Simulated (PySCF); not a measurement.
# From one method to the next for InF, part 2 of 2

PySCF 2.14.0; each run moves one setting of the base script, with the edits that it forces. The steps go on from the part before.

### 3 Tpssh (ROKS)

Edit 1 changes functional: none (Hartree–Fock) → tpssh; SCF type: ROHF → ROKS; step after the SCF: casci → analyze.

Input file input.py:

```python
from pyscf import gto, dft

mol = gto.M(
    atom='In 0 0 0; F 0 0 2.105',
    basis='x2c-svpall',
    charge=0,
    spin=0,
    verbose=4,
)
mf = dft.ROKS(mol, xc='tpssh')
mf = mf.sfx2c1e()
mf.kernel()
mf.analyze()
print('orbital energies (hartree):', mf.mo_energy[..., max(0, mol.nelec[1]-3):mol.nelec[0]+3].round(4))
```

On the command line:

```console
$ python input.py
```

The log of the run:

```text
[... 20 set-up lines left out, the same as in an earlier log ...]
******** <class 'pyscf.x2c.sfx2c1e.sfX2C1eROKS'> ********
method = sfX2C1eROKS
[... 13 set-up lines left out, the same as in an earlier log ...]
XC library pyscf.dft.libxc version 7.0.0
    S. Lehtola, C. Steigemann, M. J.T. Oliveira, and M. A.L. Marques.,  SoftwareX 7, 1–5 (2018)
XC functionals = tpssh
    V. N. Staroverov, G. E. Scuseria, J. Tao, and J. P. Perdew.,  J. Chem. Phys. 119, 12129 (2003)
radial grids:
    Treutler-Ahlrichs [JCP 102, 346 (1995); DOI:10.1063/1.469408] (M4) radial grids
[... 1 set-up line left out, the same as in an earlier log ...]
becke partition: Becke, JCP 88, 2547 (1988); DOI:10.1063/1.454033
pruning grids: <function nwchem_prune>
grids dens level: 3
symmetrized grids: False
atomic radii adjust function: <function treutler_atomic_radii_adjust>
small_rho_cutoff = 0
[... 5 set-up lines left out, the same as in an earlier log ...]
tot grids = 36136
init E= -5979.83078056919
  HOMO = -0.282521444817292  LUMO = -0.0768651472564355  gap/eV = 5.59619
cycle= 1 E= -5979.94113694126  delta_E= -0.11  |g|= 0.792  |ddm|= 0.685
  HOMO = -0.0892432267663734  LUMO = 0.0202588927400008  gap/eV = 2.97970
cycle= 2 E= -5973.08289219732  delta_E= 6.86  |g|= 4.39  |ddm|= 2.58
  HOMO = -0.246752084004831  LUMO = -0.0645741047989368  gap/eV = 4.95732
cycle= 3 E= -5980.06910448793  delta_E= -6.99  |g|= 0.123  |ddm|= 2.34
  HOMO = -0.244724047294175  LUMO = -0.0704037446351594  gap/eV = 4.74350
cycle= 4 E= -5980.07136771365  delta_E= -0.00226  |g|= 0.0748  |ddm|= 0.186
  HOMO = -0.24675094823205  LUMO = -0.0684217070817463  gap/eV = 4.85259
cycle= 5 E= -5980.07291864078  delta_E= -0.00155  |g|= 0.0301  |ddm|= 0.0566
  HOMO = -0.248077241394184  LUMO = -0.0681293729115321  gap/eV = 4.89663
cycle= 6 E= -5980.07308914993  delta_E= -0.000171  |g|= 0.0098  |ddm|= 0.0129
  HOMO = -0.248774558179463  LUMO = -0.0682090760484537  gap/eV = 4.91344
cycle= 7 E= -5980.07311020548  delta_E= -2.11e-05  |g|= 0.000447  |ddm|= 0.00593
  HOMO = -0.2486792280057  LUMO = -0.0681444345953326  gap/eV = 4.91260
cycle= 8 E= -5980.07311025349  delta_E= -4.8e-08  |g|= 6.31e-05  |ddm|= 0.000671
  HOMO = -0.248676059177046  LUMO = -0.0681439870224468  gap/eV = 4.91253
cycle= 9 E= -5980.07311025432  delta_E= -8.26e-10  |g|= 1.1e-05  |ddm|= 8.63e-05
  HOMO = -0.248672585312596  LUMO = -0.0681424093428666  gap/eV = 4.91248
Extra cycle  E= -5980.07311025426  delta_E= 6.09e-11  |g|= 2.09e-05  |ddm|= 2.57e-05
converged SCF energy = -5980.07311025426
**** SCF Summaries ****
Total Energy =                       -5980.073110254258609
Nuclear Repulsion Energy =             110.863254164237532
One-electron Energy =                -8452.684851305317352
Two-electron Energy =                 2361.748486886821411
Two-electron Coulomb Energy =         2533.272508279880185
DFT Exchange-Correlation Energy =     -171.524021393058973
HOMO-LUMO gap [eV] =                     4.912476306570838
**** MO energy ****
                Roothaan           | alpha              | beta
MO #1   energy= -1020.42669585817  | -1020.42669585817  | -1020.42669585817  occ= 2
MO #2   energy= -153.175055684509  | -153.175055684509  | -153.175055684509  occ= 2
MO #3   energy= -137.51438255533   | -137.51438255533   | -137.51438255533   occ= 2
MO #4   energy= -137.514382555328  | -137.514382555328  | -137.514382555328  occ= 2
MO #5   energy= -137.513492185652  | -137.513492185652  | -137.513492185652  occ= 2
MO #6   energy= -29.3228699252608  | -29.3228699252609  | -29.3228699252609  occ= 2
MO #7   energy= -24.5114602762051  | -24.5114602762051  | -24.5114602762051  occ= 2
MO #8   energy= -24.1499082832688  | -24.1499082832689  | -24.1499082832689  occ= 2
MO #9   energy= -24.1499082832652  | -24.1499082832652  | -24.1499082832652  occ= 2
MO #10  energy= -24.1470071172841  | -24.147007117284   | -24.147007117284   occ= 2
MO #11  energy= -16.0911683220024  | -16.0911683220024  | -16.0911683220024  occ= 2
MO #12  energy= -16.0911682731374  | -16.0911682731374  | -16.0911682731374  occ= 2
MO #13  energy= -16.0891618266538  | -16.0891618266538  | -16.0891618266538  occ= 2
MO #14  energy= -16.0891618266313  | -16.0891618266314  | -16.0891618266314  occ= 2
MO #15  energy= -16.0884821110409  | -16.0884821110409  | -16.0884821110409  occ= 2
MO #16  energy= -4.54928624789376  | -4.54928624789382  | -4.54928624789382  occ= 2
MO #17  energy= -2.99913515723423  | -2.99913515723426  | -2.99913515723426  occ= 2
MO #18  energy= -2.99913515722638  | -2.99913515722643  | -2.99913515722643  occ= 2
MO #19  energy= -2.99000150953844  | -2.99000150953842  | -2.99000150953842  occ= 2
MO #20  energy= -0.98912073902328  | -0.989120739023253 | -0.989120739023253 occ= 2
MO #21  energy= -0.749425138745316 | -0.749425138745324 | -0.749425138745324 occ= 2
MO #22  energy= -0.749424859275801 | -0.749424859275808 | -0.749424859275808 occ= 2
MO #23  energy= -0.741479482403933 | -0.741479482403913 | -0.741479482403913 occ= 2
MO #24  energy= -0.741479482373243 | -0.741479482373238 | -0.741479482373238 occ= 2
MO #25  energy= -0.73622970046468  | -0.736229700464679 | -0.736229700464679 occ= 2
MO #26  energy= -0.353510043084636 | -0.353510043084702 | -0.353510043084702 occ= 2
MO #27  energy= -0.277519671298916 | -0.277519671298919 | -0.277519671298919 occ= 2
MO #28  energy= -0.277519671288698 | -0.277519671288694 | -0.277519671288694 occ= 2
MO #29  energy= -0.248672585312596 | -0.248672585312523 | -0.248672585312523 occ= 2
MO #30  energy= -0.0681424093428666 | -0.0681424093428612 | -0.0681424093428612 occ= 0
MO #31  energy= -0.0681424093303201 | -0.0681424093303135 | -0.0681424093303135 occ= 0
MO #32  energy= 0.00455792383325404 | 0.00455792383326741 | 0.00455792383326755 occ= 0
MO #33  energy= 0.10190978851305   | 0.101909788513034  | 0.101909788513034  occ= 0
MO #34  energy= 0.278791622455985  | 0.27879162245598   | 0.27879162245598   occ= 0
MO #35  energy= 0.27879174936947   | 0.278791749369459  | 0.278791749369459  occ= 0
MO #36  energy= 0.310362014200023  | 0.310362014200006  | 0.310362014200006  occ= 0
MO #37  energy= 0.310362014219346  | 0.310362014219366  | 0.310362014219366  occ= 0
MO #38  energy= 0.323703751822128  | 0.323703751822189  | 0.323703751822189  occ= 0
MO #39  energy= 0.323703751832416  | 0.323703751832417  | 0.323703751832417  occ= 0
MO #40  energy= 0.334901976822146  | 0.334901976822182  | 0.334901976822182  occ= 0
MO #41  energy= 0.412007265830861  | 0.412007265830868  | 0.412007265830868  occ= 0
MO #42  energy= 1.28050998837148   | 1.28050998837152   | 1.28050998837152   occ= 0
MO #43  energy= 1.28950140128887   | 1.28950140128885   | 1.28950140128885   occ= 0
MO #44  energy= 1.28950140129414   | 1.28950140129413   | 1.28950140129413   occ= 0
MO #45  energy= 1.627737650336     | 1.62773765033601   | 1.62773765033601   occ= 0
MO #46  energy= 3.17580437337081   | 3.17580437337081   | 3.17580437337081   occ= 0
MO #47  energy= 3.17589374467139   | 3.17589374467139   | 3.17589374467139   occ= 0
MO #48  energy= 3.18091542415492   | 3.18091542415492   | 3.18091542415492   occ= 0
MO #49  energy= 3.18091542418816   | 3.18091542418816   | 3.18091542418816   occ= 0
MO #50  energy= 3.21854068534266   | 3.21854068534266   | 3.21854068534266   occ= 0
 ** Mulliken pop on meta-lowdin orthogonal AOs  **
 ** Mulliken pop  **
pop of  0 In 1s           2.00000
pop of  0 In 2s           2.00000
pop of  0 In 3s           2.00000
pop of  0 In 4s           1.99999
pop of  0 In 5s           1.92228
pop of  0 In 6s           0.01119
pop of  0 In 2px          2.00000
pop of  0 In 2py          2.00000
pop of  0 In 2pz          2.00000
pop of  0 In 3px          1.99999
pop of  0 In 3py          1.99999
pop of  0 In 3pz          1.99998
pop of  0 In 4px          1.99998
pop of  0 In 4py          1.99998
pop of  0 In 4pz          1.99997
pop of  0 In 5px          0.09882
pop of  0 In 5py          0.09882
pop of  0 In 5pz          0.33496
pop of  0 In 6px          0.00004
pop of  0 In 6py          0.00004
pop of  0 In 6pz          0.01124
pop of  0 In 3dxy         2.00000
pop of  0 In 3dyz         2.00000
pop of  0 In 3dz^2        1.99999
pop of  0 In 3dxz         2.00000
pop of  0 In 3dx2-y2      2.00000
pop of  0 In 4dxy         1.99965
pop of  0 In 4dyz         1.99967
pop of  0 In 4dz^2        1.99826
pop of  0 In 4dxz         1.99967
pop of  0 In 4dx2-y2      1.99965
pop of  0 In 5dxy         0.00036
pop of  0 In 5dyz         0.00773
pop of  0 In 5dz^2        0.00172
pop of  0 In 5dxz         0.00773
pop of  0 In 5dx2-y2      0.00036
pop of  1 F 1s            1.99998
pop of  1 F 2s            1.90912
pop of  1 F 3s            0.00214
pop of  1 F 2px           1.89273
pop of  1 F 2py           1.89273
pop of  1 F 2pz           1.80690
pop of  1 F 3px           0.00083
pop of  1 F 3py           0.00083
pop of  1 F 3pz           0.00185
pop of  1 F 3dxy          0.00000
pop of  1 F 3dyz          0.00020
pop of  1 F 3dz^2         0.00044
pop of  1 F 3dxz          0.00020
pop of  1 F 3dx2-y2       0.00000
 ** Mulliken atomic charges  **
charge of    0In =      0.50796
charge of    1F =     -0.50796
Dipole moment(X, Y, Z, Debye): -0.00000,  0.00000, -3.26519
orbital energies (hartree): [-0.2775 -0.2775 -0.2487 -0.0681 -0.0681  0.0046]
```

Run time: 5.1 s. Hardware: 1 thread, shared host.

Outcome: E(SCF) = -5980.073110 Eh, 9 cycles, μ = 3.27 D.

### 4 MP2

Edit 2 changes step after the SCF: casci → mp2.

Input file input.py:

```python
from pyscf import gto, scf, mp

mol = gto.M(
    atom='In 0 0 0; F 0 0 2.105',
    basis='x2c-svpall',
    charge=0,
    spin=0,
    verbose=4,
)
mf = scf.ROHF(mol)
mf = mf.sfx2c1e()
mf.kernel()
mp.MP2(mf).kernel()
mf.dip_moment()
print('orbital energies (hartree):', mf.mo_energy[..., max(0, mol.nelec[1]-3):mol.nelec[0]+3].round(4))
```

On the command line:

```console
$ python input.py
```

The log of the run, cut to the lines that bear on the results:

```text
[lines on the frontier levels of each cycle are left out]
[... 40 set-up lines left out, the same as in an earlier log ...]
init E= -5976.74595227224
cycle= 1 E= -5977.13228117351  delta_E= -0.386  |g|= 0.637  |ddm|= 0.659
cycle= 2 E= -5977.1746676186  delta_E= -0.0424  |g|= 0.526  |ddm|= 0.606
cycle= 3 E= -5977.22000617653  delta_E= -0.0453  |g|= 0.0258  |ddm|= 0.228
cycle= 4 E= -5977.22054835115  delta_E= -0.000542  |g|= 0.00703  |ddm|= 0.0575
cycle= 5 E= -5977.22059606697  delta_E= -4.77e-05  |g|= 0.00189  |ddm|= 0.0181
cycle= 6 E= -5977.22059989463  delta_E= -3.83e-06  |g|= 0.000465  |ddm|= 0.00461
cycle= 7 E= -5977.22060008002  delta_E= -1.85e-07  |g|= 7.76e-05  |ddm|= 0.000909
cycle= 8 E= -5977.22060008335  delta_E= -3.33e-09  |g|= 1.27e-05  |ddm|= 0.00012
cycle= 9 E= -5977.22060008344  delta_E= -9.19e-11  |g|= 1.81e-06  |ddm|= 2.56e-05
Extra cycle  E= -5977.22060008345  delta_E= -1.18e-11  |g|= 6.12e-07  |ddm|= 2.25e-06
converged SCF energy = -5977.22060008345

WARN: RMP2 method does not support ROHF method. ROHF object is converted to UHF object and UMP2 method is called.

******** <class 'pyscf.mp.ump2.UMP2'> ********
nocc = (np.int64(29), np.int64(29)), nmo = (50, 50)
E(UMP2) = -5977.48575437925  E_corr = -0.265154295796144
E(SCS-UMP2) = -5977.47694994507  E_corr = -0.256349861616936
E_corr(same-spin) = -0.0713484153905032
E_corr(oppo-spin) = -0.19380588040564
Dipole moment(X, Y, Z, Debye): -0.00000,  0.00000, -3.89297
orbital energies (hartree): [-0.5027 -0.5027 -0.358   0.0308  0.0308  0.1154]
```

Wall time 1.3 s (1 thread, shared host).

Outcome: E(SCF) = -5977.220600 Eh (no change), 9 cycles, E(MP2) − E(SCF) = -0.26515 Eh, μ = 3.89 D (of the SCF density).

### 5 MP2

Edit 3 changes step after the SCF: casci → mp2; frozen orbitals: none → 19.

Input file input.py:

```python
from pyscf import gto, scf, mp

mol = gto.M(
    atom='In 0 0 0; F 0 0 2.105',
    basis='x2c-svpall',
    charge=0,
    spin=0,
    verbose=4,
)
mf = scf.ROHF(mol)
mf = mf.sfx2c1e()
mf.kernel()
mp.MP2(mf, frozen=19).kernel()
mf.dip_moment()
print('orbital energies (hartree):', mf.mo_energy[..., max(0, mol.nelec[1]-3):mol.nelec[0]+3].round(4))
```

On the command line:

```console
$ python input.py
```

The log of the run, cut to the lines that bear on the results:

```text
[lines on the frontier levels of each cycle are left out]
[... 40 set-up lines left out, the same as in an earlier log ...]
init E= -5976.74595227224
cycle= 1 E= -5977.13228117351  delta_E= -0.386  |g|= 0.637  |ddm|= 0.659
cycle= 2 E= -5977.1746676186  delta_E= -0.0424  |g|= 0.526  |ddm|= 0.606
cycle= 3 E= -5977.22000617653  delta_E= -0.0453  |g|= 0.0258  |ddm|= 0.228
cycle= 4 E= -5977.22054835115  delta_E= -0.000542  |g|= 0.00703  |ddm|= 0.0575
cycle= 5 E= -5977.22059606697  delta_E= -4.77e-05  |g|= 0.00189  |ddm|= 0.0181
cycle= 6 E= -5977.22059989463  delta_E= -3.83e-06  |g|= 0.000465  |ddm|= 0.00461
cycle= 7 E= -5977.22060008002  delta_E= -1.85e-07  |g|= 7.76e-05  |ddm|= 0.000909
cycle= 8 E= -5977.22060008335  delta_E= -3.33e-09  |g|= 1.27e-05  |ddm|= 0.00012
cycle= 9 E= -5977.22060008344  delta_E= -9.19e-11  |g|= 1.81e-06  |ddm|= 2.56e-05
Extra cycle  E= -5977.22060008345  delta_E= -1.18e-11  |g|= 6.12e-07  |ddm|= 2.25e-06
converged SCF energy = -5977.22060008345

WARN: RMP2 method does not support ROHF method. ROHF object is converted to UHF object and UMP2 method is called.

******** <class 'pyscf.mp.ump2.UMP2'> ********
nocc = (np.int64(10), np.int64(10)), nmo = (31, 31)
frozen orbitals 19
E(UMP2) = -5977.4727088501  E_corr = -0.252108766654348
E(SCS-UMP2) = -5977.46556415708  E_corr = -0.244964073629991
E_corr(same-spin) = -0.0664228227175689
E_corr(oppo-spin) = -0.185685943936779
Dipole moment(X, Y, Z, Debye): -0.00000,  0.00000, -3.89297
orbital energies (hartree): [-0.5027 -0.5027 -0.358   0.0308  0.0308  0.1154]
```

Run time: 1.3 s. Hardware: 1 thread, shared host.

Outcome: E(SCF) = -5977.220600 Eh (no change), 9 cycles, E(MP2) − E(SCF) = -0.25211 Eh, μ = 3.89 D (of the SCF density).

### 6 SCF alone

Edit 4 changes step after the SCF: casci → none.

Input file input.py:

```python
from pyscf import gto, scf

mol = gto.M(
    atom='In 0 0 0; F 0 0 2.105',
    basis='x2c-svpall',
    charge=0,
    spin=0,
    verbose=4,
)
mf = scf.ROHF(mol)
mf = mf.sfx2c1e()
mf.kernel()
mf.dip_moment()
print('orbital energies (hartree):', mf.mo_energy[..., max(0, mol.nelec[1]-3):mol.nelec[0]+3].round(4))
```

On the command line:

```console
$ python input.py
```

The log of the run, cut to the lines that bear on the results:

```text
[lines on the frontier levels of each cycle are left out]
[... 40 set-up lines left out, the same as in an earlier log ...]
init E= -5976.74595227224
cycle= 1 E= -5977.13228117351  delta_E= -0.386  |g|= 0.637  |ddm|= 0.659
cycle= 2 E= -5977.1746676186  delta_E= -0.0424  |g|= 0.526  |ddm|= 0.606
cycle= 3 E= -5977.22000617653  delta_E= -0.0453  |g|= 0.0258  |ddm|= 0.228
cycle= 4 E= -5977.22054835115  delta_E= -0.000542  |g|= 0.00703  |ddm|= 0.0575
cycle= 5 E= -5977.22059606697  delta_E= -4.77e-05  |g|= 0.00189  |ddm|= 0.0181
cycle= 6 E= -5977.22059989463  delta_E= -3.83e-06  |g|= 0.000465  |ddm|= 0.00461
cycle= 7 E= -5977.22060008002  delta_E= -1.85e-07  |g|= 7.76e-05  |ddm|= 0.000909
cycle= 8 E= -5977.22060008335  delta_E= -3.33e-09  |g|= 1.27e-05  |ddm|= 0.00012
cycle= 9 E= -5977.22060008344  delta_E= -9.19e-11  |g|= 1.81e-06  |ddm|= 2.56e-05
Extra cycle  E= -5977.22060008345  delta_E= -1.18e-11  |g|= 6.12e-07  |ddm|= 2.25e-06
converged SCF energy = -5977.22060008345
Dipole moment(X, Y, Z, Debye): -0.00000,  0.00000, -3.89297
orbital energies (hartree): [-0.5027 -0.5027 -0.358   0.0308  0.0308  0.1154]
```

Wall time 1.1 s (1 thread, shared host).

This run: E(SCF) = -5977.220600 Eh (no change), 9 cycles, μ = 3.89 D.

### 7 Side by side

What follows sums up all 2 parts.

```tsv
run	E(SCF) (hartree)	from base (eV)	cycles	SCF dipole (D)	after the SCF
base	-5977.220600	0	9	3.89	CASCI correlation -0.315 eV
tpssh (ROKS)	-5980.073110	not comparable	9	3.27	n/a
MP2	-5977.220600	0.0000	9	3.89	MP2 correlation -7.215 eV
MP2	-5977.220600	0.0000	9	3.89	MP2 correlation -6.860 eV, core frozen
SCF alone	-5977.220600	0.0000	9	3.89	n/a
```

Wall time on 1 thread, shared host, start-up included: base 1.4 s; tpssh (ROKS) 5.1 s; MP2 1.3 s; MP2 1.3 s; SCF alone 1.1 s.

**Reading.** Total energies of different functionals can't be compared with each other; differences within one functional can. The dearest run is “tpssh (ROKS)”, at 5.1 s against 1.4 s.
